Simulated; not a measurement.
# SiO2: substituted relatives, part 3 of 4

The structure type of SiO2 is kept and its elements are changed: O → Te. Wanted are volume, gap and formation energy of each.

DFT PBE, scalar-relativistic, plane waves, PAW. Earlier steps stand in the parts before.

### Step 6. Relaxing cell and atoms (SiTe2)

input.yaml reads:

```yaml
crystal:
  lattice:
    - [0.0, 8.1046159555, 10.250600302]
    - [3.3303459005, 0.0, 10.250600302]
    - [3.3303459005, 8.1046159555, 0.0]
  atoms:
    - { symbol: Si, position: [0.5595396449, 0.5595396449, 0.9404603551] }
    - { symbol: Si, position: [0.3095396449, 0.3095396449, 0.6904603551] }
    - { symbol: Si, position: [0.6904603551, 0.6904603551, 0.3095396449] }
    - { symbol: Si, position: [0.9404603551, 0.9404603551, 0.5595396449] }
    - { symbol: Te, position: [0.625, 0.125, 0.625] }
    - { symbol: Te, position: [0.625, 0.625, 0.125] }
    - { symbol: Te, position: [0.625, 0.625, 0.625] }
    - { symbol: Te, position: [0.125, 0.625, 0.625] }
    - { symbol: Te, position: [0.1582485137, 0.8417514863, 0.1582485137] }
    - { symbol: Te, position: [0.8417514863, 0.1582485137, 0.8417514863] }
    - { symbol: Te, position: [0.4082485137, 0.0917514863, 0.4082485137] }
    - { symbol: Te, position: [0.0917514863, 0.4082485137, 0.0917514863] }
basis:
  ecutwfc: 420
kpoints:
  mp_grid: { grid: [6, 6, 6] }
hamiltonian:
  xc: pbe
scf:
  occupations: { method: gaussian, width: 0.1 }
output:
  forces: true
  stress: true
  eigenvalues: true
relax:
  adjacent_minimum: "off"
  f_tol: 0.01
  max_steps: 60
  cell: { stress_tol: 0.1 }
```

Command:

```
dft run input.yaml --threads 2 --pin off --max-ram 5120MiB --backend cpu --events-out ev --progress --plain --runs-dir out
```

What it wrote:

```text
Warning: RAYON_NUM_THREADS=2 ignored (pool sized by the plan → 2); use --threads N
Engine: dft, aarch64-unknown-linux-gnu
Pseudopotentials: kind: paw
Pseudopotential: Si, paw, valence charge 4, recommended cutoff 420 eV (normal), Si.paw
Pseudopotential: Te, paw, valence charge 16, recommended cutoff 420 eV (normal), Te.paw
Functional definition: PBE
  parameter kappa = 0.804
  parameter beta = 0.06672455060314922
  exchange = pbe_x(kappa = kappa, mu = beta*pi^2/3)
  correlation = pbe_c(beta = beta)
Crystal: 12 atoms, lattice volume = 553.351 Å³
Basis set: ecut = 420 eV, 10791 PW (Γ), exchange–correlation on 180×150×120 points (8 copies of the dense FFT grid, shifted against one another)
Bands: 87, of which v1, the nominal top of the filled ones, is band 72 counted from 1 (71 counted from 0)
Symmetry: 8 space group operations
Space group: Fddd (ITA 70), of the structure as read, at distance tolerance 8.2e-5 Å
k-points: 46 of 216
Non-local potential: Si, projectors of the file, l = 0: 2, l = 1: 2, l = 2: 2
Non-local potential: Te, projectors of the file, l = 0: 2, l = 1: 2, l = 2: 2, l = 3: 2
PAW form: soft (Blöchl's): semilocal exchange-correlation on the pseudo side does not see the compensation charge
PAW one-centre angular grid: Si, 110 points (default); XC on 64 Gauss nodes
PAW one-centre angular grid: Te, 590 points (default); XC on 64 Gauss nodes
Initial density: superposition of atomic densities (neutral atoms: chi_scale 0, normalization atom), corrected by the library's trained network
Initial wavefunctions: pseudopotential atomic-orbital guess
Functional: x = pbe(κ = 0.804, μ = 0.2195149727645171), c = pbe(β = 0.06672455060314922)
SCF iter   1: F=—  HF=-58379.284696 eV  |F-HF|=—  |Δ(HF+E_count)|=         —  Δρ=1.85e-3  dr2=2.49e-2  ethr=1.77e-3  ⟨swp⟩=7.1  Hψ=16720  notcnv=0  defer=14
preconditioner: auto → LDOS  [metal: Δε(μ)=0.008 eV  Ē_g=7.787 eV  σ=0.100 eV  W_gap=0.04  n_scr=104 (ndim 8)  ℏωp=12.6 eV  f_vac=0.260  D(μ)=4.21/eV (n_scr^D=16)  β→1.0]
SCF iter   2: F=—  HF=-58379.291680 eV  |F-HF|=—  |Δ(HF+E_count)|=   6.98e-3  Δρ=8.09e-4  dr2=5.99e-3  ethr=1.73e-5  ⟨swp⟩=2.0  Hψ=7978  notcnv=0  defer=82
SCF iter   3: F=—  HF=-58379.290302 eV  |F-HF|=—  |Δ(HF+E_count)|=   1.38e-3  Δρ=3.27e-4  dr2=1.17e-3  ethr=4.16e-6  ⟨swp⟩=2.0  Hψ=6982  notcnv=0  defer=82
SCF iter   4: F=—  HF=-58379.290033 eV  |F-HF|=—  |Δ(HF+E_count)|=   2.69e-4  Δρ=7.94e-5  dr2=6.30e-5  ethr=8.14e-7  ⟨swp⟩=2.0  Hψ=6981  notcnv=0  defer=82
SCF iter   5: F=—  HF=-58379.290020 eV  |F-HF|=—  |Δ(HF+E_count)|=   1.22e-5  Δρ=1.93e-5  dr2=2.30e-6  ethr=4.37e-8  ⟨swp⟩=2.0  Hψ=6984  notcnv=0  defer=82
SCF iter   6: F=—  HF=-58379.290022 eV  |F-HF|=—  |Δ(HF+E_count)|=   1.21e-6  Δρ=5.45e-6  dr2=1.65e-7  ethr=1.59e-9  ⟨swp⟩=2.0  Hψ=5158  notcnv=0  defer=82
SCF iter   7: F=-58379.290022 eV  HF=-58379.290022 eV  |F-HF|=1.02e-9  |Δ(HF+E_count)|=   1.28e-7  Δρ=9.16e-7  dr2=5.54e-9  ethr=6.94e-11  ⟨swp⟩=12.8  Hψ=18948  notcnv=0
SCF 1 converged in 7 iterations: F = -58379.290022 eV  dr2 = 5.54e-9
relax step   1: F+E_penalty+E_count = -58379.29002178 eV  Δ(F+E_penalty+E_count) = +0.000e0 eV  max|allowed force component| = 1.725e-2 eV/Å  Δτ_max = 0.0000 Å  P = -0.028 GPa  Ω = 553.351 Å³  (7 SCF iters, dr2 threshold 1.00e-7 eV, accepted)
Crystal: 12 atoms, lattice volume = 553.397 Å³
Initial density: handed on by an earlier stage of this run
Initial wavefunctions: those handed on with the density
iter 1 solved again at ethr=3.98e-8 eV; its pass at ethr=3.10e-3 eV (dr2=5.73e-5 eV) is discarded
SCF iter   1: F=—  HF=-58379.290119 eV  |F-HF|=—  |Δ(HF+E_count)|=         —  Δρ=1.33e-4  dr2=5.87e-5  ethr=3.98e-8  ⟨swp⟩=3.0  Hψ=18809  notcnv=0
preconditioner: auto → LDOS  [metal: Δε(μ)=0.019 eV  Ē_g=7.801 eV  σ=0.100 eV  W_gap=0.11  n_scr=104 (ndim 8)  ℏωp=12.6 eV  f_vac=0.255  D(μ)=4.20/eV (n_scr^D=16)  β→1.0]
SCF iter   2: F=—  HF=-58379.290120 eV  |F-HF|=—  |Δ(HF+E_count)|=   5.01e-7  Δρ=2.84e-5  dr2=6.49e-6  ethr=3.98e-8  ⟨swp⟩=2.0  Hψ=5482  notcnv=0
SCF iter   3: F=—  HF=-58379.290092 eV  |F-HF|=—  |Δ(HF+E_count)|=   2.76e-5  Δρ=1.31e-5  dr2=1.27e-6  ethr=4.51e-9  ⟨swp⟩=2.0  Hψ=7328  notcnv=0
SCF iter   4: F=—  HF=-58379.290092 eV  |F-HF|=—  |Δ(HF+E_count)|=   4.44e-7  Δρ=2.79e-6  dr2=9.64e-8  ethr=8.85e-10  ⟨swp⟩=2.0  Hψ=7322  notcnv=0
SCF iter   5: F=-58379.290092 eV  HF=-58379.290092 eV  |F-HF|=4.66e-10  |Δ(HF+E_count)|=   2.91e-8  Δρ=5.28e-7  dr2=2.44e-9  ethr=1.29e-11  ⟨swp⟩=7.0  Hψ=16293  notcnv=0
SCF 2 converged in 5 iterations: F = -58379.290092 eV  dr2 = 2.44e-9
relax step   2: F+E_penalty+E_count = -58379.29009185 eV  Δ(F+E_penalty+E_count) = -7.007e-5 eV  max|allowed force component| = 1.176e-2 eV/Å  Δτ_max = 0.0053 Å  P = +0.012 GPa  Ω = 553.397 Å³  energy of the carried Pulay correction = -4.046e-6 eV  (5 SCF iters, dr2 threshold 1.86e-8 eV, accepted)
Crystal: 12 atoms, lattice volume = 553.282 Å³
iter 1 solved again at ethr=6.42e-9 eV; its pass at ethr=3.10e-3 eV (dr2=9.24e-6 eV) is discarded
SCF iter   1: F=—  HF=-58379.290156 eV  |F-HF|=—  |Δ(HF+E_count)|=         —  Δρ=5.41e-5  dr2=1.00e-5  ethr=6.42e-9  ⟨swp⟩=3.0  Hψ=18330  notcnv=0
preconditioner: auto → LDOS  [metal: Δε(μ)=0.017 eV  Ē_g=7.799 eV  σ=0.100 eV  W_gap=0.10  n_scr=104 (ndim 8)  ℏωp=12.6 eV  f_vac=0.254  D(μ)=4.20/eV (n_scr^D=16)  β→1.0]
SCF iter   2: F=—  HF=-58379.290155 eV  |F-HF|=—  |Δ(HF+E_count)|=   9.67e-7  Δρ=1.28e-5  dr2=1.63e-6  ethr=6.42e-9  ⟨swp⟩=2.0  Hψ=7324  notcnv=0
SCF iter   3: F=—  HF=-58379.290155 eV  |F-HF|=—  |Δ(HF+E_count)|=   4.53e-7  Δρ=5.32e-6  dr2=2.52e-7  ethr=1.13e-9  ⟨swp⟩=2.0  Hψ=7324  notcnv=0
SCF iter   4: F=—  HF=-58379.290155 eV  |F-HF|=—  |Δ(HF+E_count)|=   7.81e-8  Δρ=1.26e-6  dr2=1.98e-8  ethr=1.75e-10  ⟨swp⟩=2.0  Hψ=7323  notcnv=0
SCF iter   5: F=-58379.290155 eV  HF=-58379.290155 eV  |F-HF|=1.60e-10  |Δ(HF+E_count)|=   5.92e-9  Δρ=2.42e-7  dr2=4.74e-10  ethr=6.00e-12  ⟨swp⟩=6.7  Hψ=15223  notcnv=0
SCF 3 converged in 5 iterations: F = -58379.290155 eV  dr2 = 4.74e-10
relax step   3: F+E_penalty+E_count = -58379.29015469 eV  Δ(F+E_penalty+E_count) = -6.284e-5 eV  max|allowed force component| = 7.264e-4 eV/Å  Δτ_max = 0.0022 Å  P = +0.000 GPa  Ω = 553.282 Å³  energy of the carried Pulay correction = +6.104e-6 eV  (5 SCF iters, dr2 threshold 8.65e-9 eV, accepted)
Initial wavefunctions: pseudopotential atomic-orbital guess (no wavefunctions were taken with the density)
iter 1 solved again at ethr=1.04e-6 eV; its pass at ethr=3.10e-3 eV (dr2=1.49e-3 eV) is discarded
SCF iter   1: F=—  HF=-58379.290074 eV  |F-HF|=—  |Δ(HF+E_count)|=         —  Δρ=9.95e-6  dr2=2.00e-8  ethr=1.04e-6  ⟨swp⟩=3.0  Hψ=26278  notcnv=0
eigensolver tolerance schedule: the retry pair's looser diagonalisation over-reported the residual by 74560.03 of it (diagonalisation noise at an unbounded share of the residual, at the tolerance the schedule requests for it); recorded, not acted on — ethr = c·dr2/N_el stays at c = 1.0e-1
SCF iter   2: F=—  HF=-58379.290149 eV  |F-HF|=—  |Δ(HF+E_count)|=   7.55e-5  Δρ=1.56e-6  dr2=1.10e-8  ethr=1.39e-11  ⟨swp⟩=4.0  Hψ=12159  notcnv=0
SCF iter   3: F=—  HF=-58379.290149 eV  |F-HF|=—  |Δ(HF+E_count)|=   2.78e-7  Δρ=8.21e-7  dr2=1.24e-9  ethr=7.64e-12  ⟨swp⟩=2.0  Hψ=5128  notcnv=0
SCF iter   4: F=—  HF=-58379.290149 eV  |F-HF|=—  |Δ(HF+E_count)|=   2.76e-7  Δρ=2.03e-7  dr2=5.55e-10  ethr=1.00e-12  ⟨swp⟩=9.4  Hψ=17250  notcnv=0
SCF iter   5: F=-58379.290149 eV  HF=-58379.290149 eV  |F-HF|=3.57e-10  |Δ(HF+E_count)|=   2.61e-9  Δρ=5.61e-8  dr2=2.05e-11  ethr=1.00e-12  ⟨swp⟩=5.0  Hψ=12693  notcnv=0
SCF 4 converged in 5 iterations: F = -58379.290149 eV  dr2 = 2.05e-11
relax step   4: F+E_penalty+E_count = -58379.29014918 eV  Δ(F+E_penalty+E_count) = +5.511e-6 eV  max|allowed force component| = 7.264e-4 eV/Å  Δτ_max = 0.0000 Å  P = +0.000 GPa  Ω = 553.282 Å³  stress off target by 7.08e-3 GPa  SCF on the basis re-selected at this cell (its energy is not comparable with the rows above)  (5 SCF iters)
basis re-selected at this cell: Δ(F+E_penalty+E_count) = +5.511e-6 eV, ΔP = -0.000 GPa vs the last step (what re-selecting the basis moved, of the pressure what is left beyond the Pulay correction that the steps carried, after the strain that the cell walked since its last selection, with what the two solves' SCF thresholds leave and, on support functions, any second-order correction that the steps lacked; it is no measure of the basis error at this ecutwfc). This SCF's stress stands 7.08e-3 GPa from its target on what of the cell is left free (relax.cell.stress_tol is 1.00e-1 GPa) and its largest allowed force component is 7.26e-4 eV/Å (relax.f_tol is 1.00e-2 eV/Å): within both
SCF converged after 5 iterations
Free energy (F): -58379.290149 eV
Harris-Foulkes:  -58379.290149 eV  (|F-HF|=3.57e-10)
Internal energy: -58379.269148 eV  (E = F + TS)
E sigma→0 (E₀):  -58379.279649 eV
Entropy (-TS):   -0.021001 eV (-1.750 meV/atom)
Fermi energy:    2.908075 eV
--- Per-component energies (eV) ---
  E_band       = -2801.050302
  E_kinetic    = 1594.281212
  E_local      = -15557.471809  (includes V_loc(G=0)·N_el)
  E_nonlocal   = -2379.173535
  E_hartree    = 8799.905744
  E_xc         = -1206.605895
  E_vxc        = -1007.965375  (∫ρ·V_xc dr)
  E_paw        = -39349.253694  (= ΣΔE_a)
  E_vpaw       = -3050.530651  (= ΣTr[D̂ρ^β])
  E_aug_tail   = -0.001482  (compensation charges beyond the density's cutoff)
  E_ewald      = -10280.949690
  E_smearing   = -0.021001  (= −TS)
  E_closure    = -0.000000  (closes the sum)
  Σ components = -58379.290149   (vs F -58379.290149, Δ=0.00e0)
--- Forces (eV/Å), atoms counted from 1 ---
  atom   1  Si     0.00000000     0.00000000     0.00017949
  atom   2  Si    -0.00000000     0.00000000     0.00017949
  atom   3  Si     0.00000000     0.00000000    -0.00017949
  atom   4  Si    -0.00000000     0.00000000    -0.00017949
  atom   5  Te    -0.00000000    -0.00000000    -0.00000000
  atom   6  Te    -0.00000000    -0.00000000     0.00000000
  atom   7  Te    -0.00000000     0.00000000    -0.00000000
  atom   8  Te     0.00000000     0.00000000    -0.00000000
  atom   9  Te     0.00000000    -0.00072639     0.00000000
  atom  10  Te     0.00000000     0.00072639     0.00000000
  atom  11  Te     0.00000000    -0.00072639     0.00000000
  atom  12  Te    -0.00000000     0.00072639     0.00000000
  max |Σ_I F_I| component: 2.17e-18 eV/Å
--- Stress (GPa, compression-positive) ---
        0.007079       0.000000       0.000000
        0.000000      -0.000938       0.000000
        0.000000       0.000000      -0.005061
  P = ⅓ Tr σ = 0.0004 GPa (0.004 kbar)
--- Band table (eV; the first three rows and the last of 46) ---
  k-point 0: bands = ["-33.7832", "-33.7831", "-33.7831", "-33.7830", "-33.7802", "-33.7802", "-33.7792", "-33.7792", "-33.6384", "-33.6384", "-33.6381", "-33.6381", "-33.5563", "-33.5563", "-33.5559", "-33.5559", "-33.5365", "-33.5365", "-33.5363", "-33.5363", "-33.3256", "-33.3256", "-33.3243", "-33.3243", "-33.2607", "-33.2606", "-33.2603", "-33.2602", "-33.2190", "-33.2190", "-33.2188", "-33.2188", "-33.0784", "-33.0784", "-33.0784", "-33.0783", "-33.0764", "-33.0764", "-33.0764", "-33.0764", "-9.4224", "-8.9333", "-8.4790", "-8.2126", "-7.9939", "-7.5658", "-7.2943", "-7.2829", "-5.9551", "-4.1259", "-3.5014", "-2.2602", "-2.1290", "-1.4369", "-0.9401", "-0.6528", "-0.3336", "-0.2905", "0.4861", "0.5637", "0.9123", "1.1981", "1.4372", "1.5955", "1.7416", "1.8699", "2.0110", "2.1232", "2.1948", "2.4503", "2.5870", "2.6573", "2.6705", "3.0231", "4.0076", "4.8776", "4.9155", "5.6437", "5.6630", "5.8231", "5.8807", "6.4678", "7.1163", "7.3305", "7.5326", "7.6211", "8.0501"]
  k-point 1: bands = ["-33.7831", "-33.7831", "-33.7831", "-33.7830", "-33.7801", "-33.7801", "-33.7793", "-33.7793", "-33.6384", "-33.6384", "-33.6382", "-33.6381", "-33.5563", "-33.5563", "-33.5559", "-33.5559", "-33.5365", "-33.5365", "-33.5363", "-33.5363", "-33.3256", "-33.3255", "-33.3244", "-33.3243", "-33.2607", "-33.2606", "-33.2603", "-33.2602", "-33.2190", "-33.2190", "-33.2188", "-33.2188", "-33.0784", "-33.0784", "-33.0784", "-33.0783", "-33.0765", "-33.0764", "-33.0764", "-33.0764", "-9.3590", "-8.9385", "-8.5766", "-8.2208", "-7.8662", "-7.5788", "-7.4654", "-7.3293", "-5.6303", "-4.3048", "-3.6001", "-2.4750", "-1.9228", "-1.2185", "-0.8766", "-0.6376", "-0.3465", "-0.3207", "0.3307", "0.3614", "0.9914", "1.2141", "1.5926", "1.6399", "1.7454", "1.8553", "1.9371", "2.0410", "2.2082", "2.3449", "2.5061", "2.6027", "3.0595", "3.1048", "4.0538", "4.5115", "5.1663", "5.4434", "5.8375", "5.9756", "6.0873", "6.7158", "6.9924", "7.1038", "7.4872", "7.5584", "7.7020"]
  k-point 2: bands = ["-33.7831", "-33.7831", "-33.7831", "-33.7831", "-33.7799", "-33.7799", "-33.7795", "-33.7795", "-33.6383", "-33.6383", "-33.6382", "-33.6382", "-33.5562", "-33.5562", "-33.5560", "-33.5560", "-33.5364", "-33.5364", "-33.5364", "-33.5364", "-33.3256", "-33.3253", "-33.3246", "-33.3243", "-33.2606", "-33.2606", "-33.2604", "-33.2603", "-33.2190", "-33.2190", "-33.2189", "-33.2188", "-33.0784", "-33.0784", "-33.0784", "-33.0783", "-33.0764", "-33.0764", "-33.0764", "-33.0764", "-9.1878", "-8.9322", "-8.7210", "-8.3693", "-7.7725", "-7.6526", "-7.4436", "-7.4000", "-5.1269", "-4.5389", "-3.8192", "-2.7878", "-1.6770", "-0.9257", "-0.7300", "-0.5565", "-0.3414", "-0.2513", "-0.0054", "0.1401", "0.9416", "1.1811", "1.4760", "1.6283", "1.7277", "1.9595", "1.9893", "2.0937", "2.1845", "2.3805", "2.4621", "2.6810", "3.1985", "3.5250", "3.9378", "4.2472", "5.3588", "5.5792", "5.7741", "6.0631", "6.4257", "6.6291", "6.9327", "7.2603", "7.3020", "7.3921", "7.6475"]
  k-point 45: bands = ["-33.7831", "-33.7831", "-33.7831", "-33.7831", "-33.7802", "-33.7802", "-33.7792", "-33.7792", "-33.6384", "-33.6384", "-33.6381", "-33.6381", "-33.5563", "-33.5563", "-33.5559", "-33.5559", "-33.5365", "-33.5365", "-33.5363", "-33.5363", "-33.3256", "-33.3256", "-33.3243", "-33.3243", "-33.2606", "-33.2606", "-33.2603", "-33.2603", "-33.2190", "-33.2190", "-33.2188", "-33.2188", "-33.0784", "-33.0784", "-33.0783", "-33.0783", "-33.0764", "-33.0764", "-33.0764", "-33.0764", "-9.2576", "-9.2576", "-8.1241", "-8.1241", "-7.8959", "-7.8959", "-7.4045", "-7.4045", "-5.1501", "-5.1501", "-2.6540", "-2.6540", "-1.9395", "-1.9395", "-0.5901", "-0.5901", "-0.3768", "-0.3768", "0.6284", "0.6284", "1.1795", "1.1795", "1.3537", "1.3537", "1.7676", "1.7676", "1.8303", "1.8303", "2.2560", "2.2560", "2.5294", "2.5294", "3.1613", "3.1613", "4.5008", "4.5008", "5.2275", "5.2275", "5.6086", "5.6086", "6.6901", "6.6901", "7.1453", "7.1453", "7.1903", "7.1903", "8.0593"]
--- Relaxed structure (3 steps of the walk, 3 accepted, 1 SCFs on fresh bases) ---
  F+E_penalty+E_count = -58379.29014918 eV   max|allowed force component| = 7.264e-4 eV/Å   (the final SCF, on the basis selected at the relaxed cell)
  cell:  # Å, volume = 553.2824 Å³
    - [0.0, 8.102759346866291, 10.246474474760568]
    - [3.3320342243546976, 0.0, 10.246474474760568]
    - [3.3320342243546976, 8.102759346866291, 0.0]
  atoms:
    - { symbol: Si, position: [0.5595618984297281, 0.5595618984297284, 0.9404381015702717] }
    - { symbol: Si, position: [0.30956189842972825, 0.3095618984297285, 0.6904381015702716] }
    - { symbol: Si, position: [0.6904381015702713, 0.6904381015702715, 0.3095618984297286] }
    - { symbol: Si, position: [0.9404381015702715, 0.9404381015702717, 0.5595618984297284] }
    - { symbol: Te, position: [0.6249999999999999, 0.125, 0.625] }
    - { symbol: Te, position: [0.6249999999999999, 0.6249999999999999, 0.12500000000000022] }
    - { symbol: Te, position: [0.6249999999999998, 0.625, 0.6250000000000001] }
    - { symbol: Te, position: [0.12499999999999989, 0.625, 0.6250000000000002] }
    - { symbol: Te, position: [0.15843810969678396, 0.8415618903032159, 0.158438109696784] }
    - { symbol: Te, position: [0.841561890303216, 0.1584381096967839, 0.841561890303216] }
    - { symbol: Te, position: [0.40843810969678396, 0.09156189030321601, 0.40843810969678396] }
    - { symbol: Te, position: [0.09156189030321601, 0.40843810969678396, 0.09156189030321607] }
```

Wall time 5.8 min (2 threads of Arm Neoverse V1, shared host); peak memory 2 GiB.

The steps of the relaxation:

```csv
step,E - E(step 1) (eV/cell),largest force component (eV/Å),pressure (GPa),volume (Å³)
1,0.0000,0.0172,-0.03,553.35
2,-0.0001,0.0118,0.01,553.40
3,-0.0001,0.0007,0.00,553.28
4,-0.0001,0.0007,0.00,553.28
```

Step 1 is the start. Step 4 repeats the geometry before it on a plane-wave basis chosen anew for that cell, so its energy need not be comparable with the rows above.

|  | before | after | change |
| --- | --- | --- | --- |
| a (Å) | 13.068 | 13.063 | 0.0 % |
| b (Å) | 10.778 | 10.775 | 0.0 % |
| c (Å) | 8.762 | 8.761 | 0.0 % |
| volume (Å³/atom) | 46.11 | 46.11 | 0.0 % |
| shortest distance (Å) | 2.545 | 2.543 | -0.1 % |
| space group (0.01 Å) | Fddd | Fddd | same |

The run keeps the 8 symmetry operations of the start, so it could not have lowered the symmetry.

(Continued in part 4 of 4.)
